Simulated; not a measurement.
# GaP: S on a P site, part 2 of 4

Aim: put S on a P site into a supercell of GaP, relax it, and see where its spin, its levels and any extra charge sit.

DFT PBE, scalar-relativistic, plane waves, PAW.

### 4 The neutral defect

input.yaml

```yaml
crystal:
  lattice:
    - [0.0, 8.17575, 8.17575]
    - [8.17575, 0.0, 8.17575]
    - [8.17575, 8.17575, 0.0]
  atoms:
    - { symbol: Ga, position: [-0.0028345021, -0.0021515179, -0.0019079585], spin: 0.2 }
    - { symbol: Ga, position: [-0.0026940575, -0.0023876109, 0.3410503645], spin: 0.2 }
    - { symbol: Ga, position: [-0.0001761803, -2.68085e-05, 0.6670391591] }
    - { symbol: Ga, position: [-0.0027613537, 0.3408273702, -0.0021289875], spin: 0.2 }
    - { symbol: Ga, position: [-0.0006171321, 0.3333787831, 0.3334821084] }
    - { symbol: Ga, position: [-0.0006758573, 0.3332918537, 0.6675726767] }
    - { symbol: Ga, position: [-0.0001484936, 0.6668359121, 5.79163e-05] }
    - { symbol: Ga, position: [-0.000613199, 0.6672850073, 0.3334533031] }
    - { symbol: Ga, position: [-0.0001906358, 0.6667531757, 0.6670226274] }
    - { symbol: Ga, position: [0.3403740355, -0.0023795368, -0.0018958702], spin: 0.2 }
    - { symbol: Ga, position: [0.3331830422, -0.0004540085, 0.33361209] }
    - { symbol: Ga, position: [0.3330707489, -0.0004363642, 0.667625659] }
    - { symbol: Ga, position: [0.3331598523, 0.3334495578, -0.0003026722] }
    - { symbol: Ga, position: [0.3331015856, 0.3333901909, 0.3336516181] }
    - { symbol: Ga, position: [0.3331417879, 0.3332592645, 0.6675833581] }
    - { symbol: Ga, position: [0.333096246, 0.6673591703, -0.0002740222] }
    - { symbol: Ga, position: [0.3331934947, 0.6672865153, 0.3334907497] }
    - { symbol: Ga, position: [0.3323909905, 0.6670087749, 0.6671579561] }
    - { symbol: Ga, position: [0.6665049924, 8.97066e-05, 0.0001411161] }
    - { symbol: Ga, position: [0.6669945329, -0.0004255215, 0.3335903794] }
    - { symbol: Ga, position: [0.6664985619, -2.55129e-05, 0.6671068978] }
    - { symbol: Ga, position: [0.6669229285, 0.333445949, -0.0002870925] }
    - { symbol: Ga, position: [0.6669933107, 0.333350503, 0.3335618568] }
    - { symbol: Ga, position: [0.6667948723, 0.3325756895, 0.6671342293] }
    - { symbol: Ga, position: [0.6665345862, 0.6668817892, 9.14961e-05] }
    - { symbol: Ga, position: [0.6668316764, 0.6670055328, 0.3326689981] }
    - { symbol: Ga, position: [0.6667796105, 0.6670272496, 0.667150289] }
    - { symbol: S, position: [0.083020217, 0.0835475553, 0.0838729822], spin: 0.07 }
    - { symbol: P, position: [0.0831732341, 0.0833293547, 0.4166577038] }
    - { symbol: P, position: [0.0829832248, 0.0832109522, 0.7508439483] }
    - { symbol: P, position: [0.0831554498, 0.4165189253, 0.0834148748] }
    - { symbol: P, position: [0.0828382857, 0.4167932004, 0.4170752312] }
    - { symbol: P, position: [0.0830645862, 0.4165134384, 0.750713438] }
    - { symbol: P, position: [0.0830265301, 0.7505856146, 0.0833590841] }
    - { symbol: P, position: [0.0831281498, 0.7504043144, 0.4166933988] }
    - { symbol: P, position: [0.082490456, 0.7503156728, 0.7504499821] }
    - { symbol: P, position: [0.4163189753, 0.0833921303, 0.0835468285] }
    - { symbol: P, position: [0.4165383182, 0.0831051852, 0.4171545855] }
    - { symbol: P, position: [0.4163124446, 0.0831695967, 0.7508813738] }
    - { symbol: P, position: [0.416486093, 0.4169123816, 0.0833424673] }
    - { symbol: P, position: [0.4165318734, 0.4167955648, 0.417088679] }
    - { symbol: P, position: [0.416685135, 0.4168805972, 0.7500912042] }
    - { symbol: P, position: [0.4163776458, 0.7504673982, 0.0834160839] }
    - { symbol: P, position: [0.4167162665, 0.749907408, 0.4170150383] }
    - { symbol: P, position: [0.4166633357, 0.7499032244, 0.7501017554] }
    - { symbol: P, position: [0.7499823327, 0.0834090971, 0.0835175386] }
    - { symbol: P, position: [0.7501268602, 0.0833146629, 0.4167538508] }
    - { symbol: P, position: [0.7500924949, 0.0826540417, 0.7505317662] }
    - { symbol: P, position: [0.7500683671, 0.4166003702, 0.083468025] }
    - { symbol: P, position: [0.7497040628, 0.4168706659, 0.4169816929] }
    - { symbol: P, position: [0.7496186531, 0.4168967975, 0.7501004797] }
    - { symbol: P, position: [0.7501001986, 0.7504027802, 0.0827174463] }
    - { symbol: P, position: [0.7497064461, 0.7499168871, 0.4169983716] }
    - { symbol: P, position: [0.7500995621, 0.7503036294, 0.7504851368] }
magnetization:
  spin_polarized: true
basis:
  ecutwfc: 420
  fft_grid_basis: typed
kpoints:
  mp_grid: { grid: [1, 1, 1] }
hamiltonian:
  xc: pbe
  pseudopotentials: { kind: paw }
scf:
  occupations: { method: gaussian, width: 0.05 }
output:
  forces: true
  stress: false
  eigenvalues: true
  bader: true
  write_density: true
  volumetric_format: npy
  populations: true
```

Command:

```
> dft run input.yaml --threads 8 --pin off --max-ram 16384MiB --backend cpu --events-out ev --progress --plain --runs-dir out
```

The log of the run:

```text
Warning: RAYON_NUM_THREADS=8 ignored (pool sized by the plan → 8); use --threads N
Engine: dft, x86_64-unknown-linux-gnu
Pseudopotentials: kind: paw
Pseudopotential: Ga, paw, valence charge 13, recommended cutoff 420 eV (normal), Ga.paw
Pseudopotential: S, paw, valence charge 6, recommended cutoff 420 eV (normal), S.paw
Pseudopotential: P, paw, valence charge 5, recommended cutoff 420 eV (normal), P.paw
Functional definition: PBE
  parameter kappa = 0.804
  parameter beta = 0.06672455060314922
  exchange = pbe_x(kappa = kappa, mu = beta*pi^2/3)
  correlation = pbe_c(beta = beta)
Crystal: 54 atoms, lattice volume = 1092.981 Å³
Basis set: ecut = 420 eV, 21331 PW (Γ), exchange–correlation on 160×160×160 points (8 copies of the dense FFT grid, shifted against one another)
Bands: 298, of which v1, the nominal top of the filled ones, is band 244 counted from 1 (243 counted from 0)
Symmetry: 1 space group operations
Space group: P1 (ITA 1), of the structure as read, at distance tolerance 1.0e-4 Å
Magnetic group: BNS 1.1 (UNI 1), of the structure as read, at distance tolerance 1.0e-4 Å
k-points: 1
Non-local potential: Ga, projectors of the file, l = 0: 2, l = 1: 2, l = 2: 3, l = 3: 1
Non-local potential: S, projectors of the file, l = 0: 2, l = 1: 2, l = 2: 2
Non-local potential: P, projectors of the file, l = 0: 2, l = 1: 2, l = 2: 2
PAW form: soft (Blöchl's): semilocal exchange-correlation on the pseudo side does not see the compensation charge
PAW one-centre angular grid: Ga, 590 points (default); XC on 64 Gauss nodes
PAW one-centre angular grid: S, 110 points (default); XC on 64 Gauss nodes
PAW one-centre angular grid: P, 110 points (default); XC on 64 Gauss nodes
Initial density: superposition of atomic densities (chi_scale 0.1, normalization cell, long waves kept (reshape's long-wave potential 0.18 eV rms))
Starting moments: Σ|m| = 0.87 μB on 5 of 54 sites
Initial wavefunctions: pseudopotential atomic-orbital guess
Functional: x = pbe(κ = 0.804, μ = 0.2195149727645171), c = pbe(β = 0.06672455060314922)
SCF iter   1: F=—  HF=-122710.478800 eV  |F-HF|=—  |Δ(HF+E_count)|=         —  Δρ=2.61e-2 (↑2.58e-2 ↓2.61e-2)  dr2=3.95e1  dr2_m=3.21e-1  M=0.041 μB ∫|m|=0.078 μB  β_m=0.30  ethr=3.10e-3  ⟨swp⟩=8.0  Hψ=2423  notcnv=0
preconditioner: auto → Kerker (q_TF=auto, 2.384 Å⁻¹)  [metal: Δε(μ)=0.004 eV  Ē_g=13.183 eV  σ=0.050 eV  W_gap=0.04  n_scr=258 (ndim 8)  ℏωp=24.8 eV  f_vac=0.000  D(μ)=22.76/eV (n_scr^D=136)]
spin=Collinear: Kerker preconditioning applied to the charge; magnetization (m = ρ↑ − ρ↓) channel mixes plain (no charge-response kernel on spin).
SCF iter   2: F=—  HF=-122705.457594 eV  |F-HF|=—  |Δ(HF+E_count)|=    5.02e0  Δρ=2.00e-2 (↑1.96e-2 ↓2.00e-2)  dr2=2.29e1  dr2_m=1.60e-1  M=0.092 μB ∫|m|=0.112 μB  β_m=0.30  ethr=3.10e-3  ⟨swp⟩=2.0  Hψ=712  notcnv=0  defer=80
preconditioner: auto → Resta (q_TF=auto, 2.384 Å⁻¹)  ε∞=4.4  [insulator: Δε(μ)=1.915 eV  Ē_g=13.400 eV  σ=0.050 eV  W_gap=0.57  n_scr=258 (ndim 8)  ℏωp=24.8 eV  f_vac=0.000  D(μ)=31.43/eV (n_scr^D=228)  ε∞_Penn≈4.4]
spin=Collinear: Resta preconditioning applied to the charge; magnetization (m = ρ↑ − ρ↓) channel mixes plain (no charge-response kernel on spin).
[... 14 lines left out ...]
spin-set hold released at iteration 15 (site moments contracting): the magnetisation degrees of freedom join the quasi-Newton model from the next iteration; the mixer history was flushed
[... 2 lines left out ...]
SCF iter  18: F=—  HF=-122700.538861 eV  |F-HF|=—  |Δ(HF+E_count)|=   3.93e-6  Δρ=3.45e-6 (↑3.45e-6 ↓2.97e-6)  dr2=2.90e-7  dr2_m=6.01e-8  M=0.964 μB ∫|m|=1.154 μB  β_m=0.73  ethr=2.12e-10  ⟨swp⟩=2.0  Hψ=1004  notcnv=0  defer=80
SCF iter  19: F=—  HF=-122700.538862 eV  |F-HF|=—  |Δ(HF+E_count)|=   2.64e-7  Δρ=1.54e-6 (↑1.40e-6 ↓1.54e-6)  dr2=6.62e-8  dr2_m=9.41e-9  M=0.964 μB ∫|m|=1.155 μB  β_m=0.72  ethr=2.05e-11  ⟨swp⟩=15.5  Hψ=3353  notcnv=0
[... 83 lines left out ...]
  max |Σ_I F_I| component: 2.04e-7 eV/Å
--- Band table (eV) ---
[... 2 lines left out ...]
--- Löwdin populations: 54 sites ---
  site symbol       q [e]    m [muB]
     0     Ga     12.8805     0.1026
     1     Ga     12.8801     0.1013
     2     Ga     12.9302     0.0508
     3     Ga     12.8804     0.1020
     4     Ga     12.9015    -0.0012
     5     Ga     12.9014    -0.0012
     6     Ga     12.9303     0.0509
     7     Ga     12.9015    -0.0012
     8     Ga     12.9300     0.0506
     9     Ga     12.8807     0.1029
    10     Ga     12.9016    -0.0012
    11     Ga     12.9015    -0.0013
    12     Ga     12.9016    -0.0012
    13     Ga     12.9052     0.0002
    14     Ga     12.9015    -0.0012
    15     Ga     12.9015    -0.0013
    16     Ga     12.9015    -0.0012
    17     Ga     12.9041     0.0021
    18     Ga     12.9306     0.0510
    19     Ga     12.9015    -0.0012
    20     Ga     12.9302     0.0508
    21     Ga     12.9016    -0.0012
    22     Ga     12.9015    -0.0012
    23     Ga     12.9041     0.0021
    24     Ga     12.9304     0.0509
    25     Ga     12.9041     0.0021
    26     Ga     12.9041     0.0021
    27      S      6.1312     0.1189
    28      P      5.0383     0.0092
    29      P      5.0382     0.0092
    30      P      5.0381     0.0091
    31      P      5.0492    -0.0009
    32      P      5.0382     0.0091
    33      P      5.0382     0.0092
    34      P      5.0384     0.0092
    35      P      5.0422    -0.0020
    36      P      5.0381     0.0093
    37      P      5.0491    -0.0009
    38      P      5.0382     0.0091
    39      P      5.0491    -0.0009
    40      P      5.0492    -0.0009
    41      P      5.0474    -0.0002
    42      P      5.0380     0.0092
    43      P      5.0475    -0.0002
    44      P      5.0474    -0.0002
    45      P      5.0380     0.0094
    46      P      5.0383     0.0092
    47      P      5.0424    -0.0020
    48      P      5.0383     0.0092
    49      P      5.0476    -0.0002
    50      P      5.0475    -0.0002
    51      P      5.0426    -0.0021
    52      P      5.0475    -0.0002
    53      P      5.0424    -0.0020
  spilling = 0.002702 (of n_electrons = 487.000000)
--- Bader charges: 54 sites ---
  site symbol  charge [e]  shift [e]    m [muB]
     0     Ga      0.9260     0.0019     0.0756
     1     Ga      0.9268     0.0019     0.0745
     2     Ga      0.8896     0.0019     0.0338
     3     Ga      0.9264     0.0019     0.0750
     4     Ga      0.9193     0.0021    -0.0001
     5     Ga      0.9192     0.0021    -0.0002
     6     Ga      0.8895     0.0019     0.0338
     7     Ga      0.9192     0.0021    -0.0001
     8     Ga      0.8897     0.0019     0.0336
     9     Ga      0.9259     0.0019     0.0757
    10     Ga      0.9193     0.0021    -0.0001
    11     Ga      0.9192     0.0021    -0.0002
    12     Ga      0.9193     0.0021    -0.0002
    13     Ga      0.9159     0.0020     0.0001
    14     Ga      0.9192     0.0021    -0.0002
    15     Ga      0.9193     0.0021    -0.0002
    16     Ga      0.9193     0.0021    -0.0001
    17     Ga      0.9162     0.0021     0.0021
    18     Ga      0.8896     0.0020     0.0339
    19     Ga      0.9193     0.0021    -0.0001
    20     Ga      0.8896     0.0019     0.0338
    21     Ga      0.9193     0.0021    -0.0002
    22     Ga      0.9193     0.0021    -0.0001
    23     Ga      0.9162     0.0021     0.0021
    24     Ga      0.8896     0.0020     0.0338
    25     Ga      0.9162     0.0021     0.0020
    26     Ga      0.9162     0.0021     0.0021
    27      S     -0.9149     0.0013     0.1076
    28      P     -0.9096     0.0020     0.0266
    29      P     -0.9096     0.0020     0.0266
    30      P     -0.9096     0.0020     0.0266
    31      P     -0.9179     0.0020    -0.0007
    32      P     -0.9096     0.0020     0.0265
    33      P     -0.9096     0.0020     0.0267
    34      P     -0.9097     0.0020     0.0265
    35      P     -0.9135     0.0021     0.0071
    36      P     -0.9095     0.0020     0.0269
    37      P     -0.9178     0.0020    -0.0007
    38      P     -0.9096     0.0020     0.0266
    39      P     -0.9178     0.0020    -0.0007
    40      P     -0.9179     0.0020    -0.0007
    41      P     -0.9164     0.0021     0.0003
    42      P     -0.9095     0.0020     0.0267
    43      P     -0.9165     0.0021     0.0003
    44      P     -0.9164     0.0021     0.0003
    45      P     -0.9094     0.0020     0.0269
    46      P     -0.9096     0.0020     0.0265
    47      P     -0.9137     0.0021     0.0071
    48      P     -0.9096     0.0020     0.0267
    49      P     -0.9165     0.0021     0.0003
    50      P     -0.9164     0.0021     0.0003
    51      P     -0.9138     0.0021     0.0071
    52      P     -0.9165     0.0021     0.0003
    53      P     -0.9136     0.0021     0.0071
  estimated error of the sums over rays = 5.0e-4 e
```

Run time: 2.7 min. Hardware: 8 threads of Intel Xeon Platinum 8259CL at 2.50GHz (Skylake/Cascade Lake), shared host; peak memory 2.2 GiB.

Spin density, up less down.

Spin density, up less down in a lattice plane of the grid's cell (edges 11.56 and 11.56 Å, at 0.083 of the third edge), which holds S and P.

Values in 10⁻³ e/Å³, 12 rows by 12 columns:
```
 5.91  8.11  1.59  8.31  5.83  0.41  1.52  0.50  4.67  0.43  1.51  0.47
 4.72 -0.68  2.34  2.36 -0.68  4.42  1.54 -0.09 -0.46 -0.46 -0.10  1.51
 1.50  0.02 -0.21  0.28 -0.34  0.33  1.06  0.41 -0.39 -0.05 -0.45  0.44
 8.19 -0.24 -0.25 -0.39 -0.39 -0.27 -0.44  8.16  4.70 -0.39 -0.44  4.67
 7.92  6.76  0.52 -0.13 -0.06 -0.14  0.50  6.76  8.05  0.40 -0.09  0.49
 1.38 -0.60  0.48  0.04 -0.11 -0.10  0.04  0.47 -0.54  1.16  1.53  1.52
 4.56  0.10 -0.12 -0.15 -0.10 -0.02 -0.10 -0.14 -0.24  0.34  4.30  0.39
 5.91 -0.45 -0.33 -0.39 -0.06 -0.10 -0.11 -0.06 -0.39 -0.35 -0.60  5.89
14.44  8.12  2.42  0.33 -0.39 -0.15  0.05 -0.14 -0.39  0.30  2.42  8.26
 2.75  3.14  1.56  2.43 -0.34 -0.13  0.51  0.53 -0.23 -0.21  2.41  1.60
 3.22 21.21  2.86  8.37 -0.52  0.12 -0.55  6.90 -0.28  0.03 -0.66  8.30
15.36  3.25  2.51 14.90  5.92  4.66  1.35  8.03  8.20  1.57  4.70  5.98
```
Columns run along the first of these edges and rows up along the second, over one cell in 12 and 12 even steps from the bottom left corner. Atoms in the plane (fractional): S at (0.08, 0.08), P at (0.08, 0.42), P at (0.08, 0.75), P at (0.42, 0.08), P at (0.42, 0.42), P at (0.42, 0.75), P at (0.75, 0.08), P at (0.75, 0.42), P at (0.75, 0.75).

*What does the spin density show?*

The supercell carries 1.0 μB. The unpaired spin is partly localised: about 40 % lies on the atoms within 3.2 Å of the site, which are 10 % of all atoms; the largest shares are on the S atom at the site (15 %) and four Ga atoms 2.4 Å from the site (25 % together).

Density of the defect cell less that of the perfect one in a lattice plane of the grid's cell (edges 11.56 and 11.56 Å, at 0.083 of the third edge), which holds S and P.

Ten even steps from ' ' (-114.07 × 10⁻³ e/Å³) to '@' (537.86 × 10⁻³ e/Å³):
```
  ............  ..::..........................::
....................::..........................
................................................
................................................
................................................
................................................
................................................
................................................
................................................
................................................
................................................
..........................................::....
............................................::::
  ............................................  
  ..............................................
    ............................................
--**++::........................................
--@@**%%::......................................
..++@@@@==  ....................................
    ::==::      ..............................  
```
Columns run along the first of these edges and rows up along the second, over one cell in 24 and 20 even steps from the bottom left corner. Atoms in the plane (fractional): S at (0.08, 0.08), P at (0.08, 0.42), P at (0.08, 0.75), P at (0.42, 0.08), P at (0.42, 0.42), P at (0.42, 0.75), P at (0.75, 0.08), P at (0.75, 0.42), P at (0.75, 0.75).

(Part 2 of 4 ends here.)
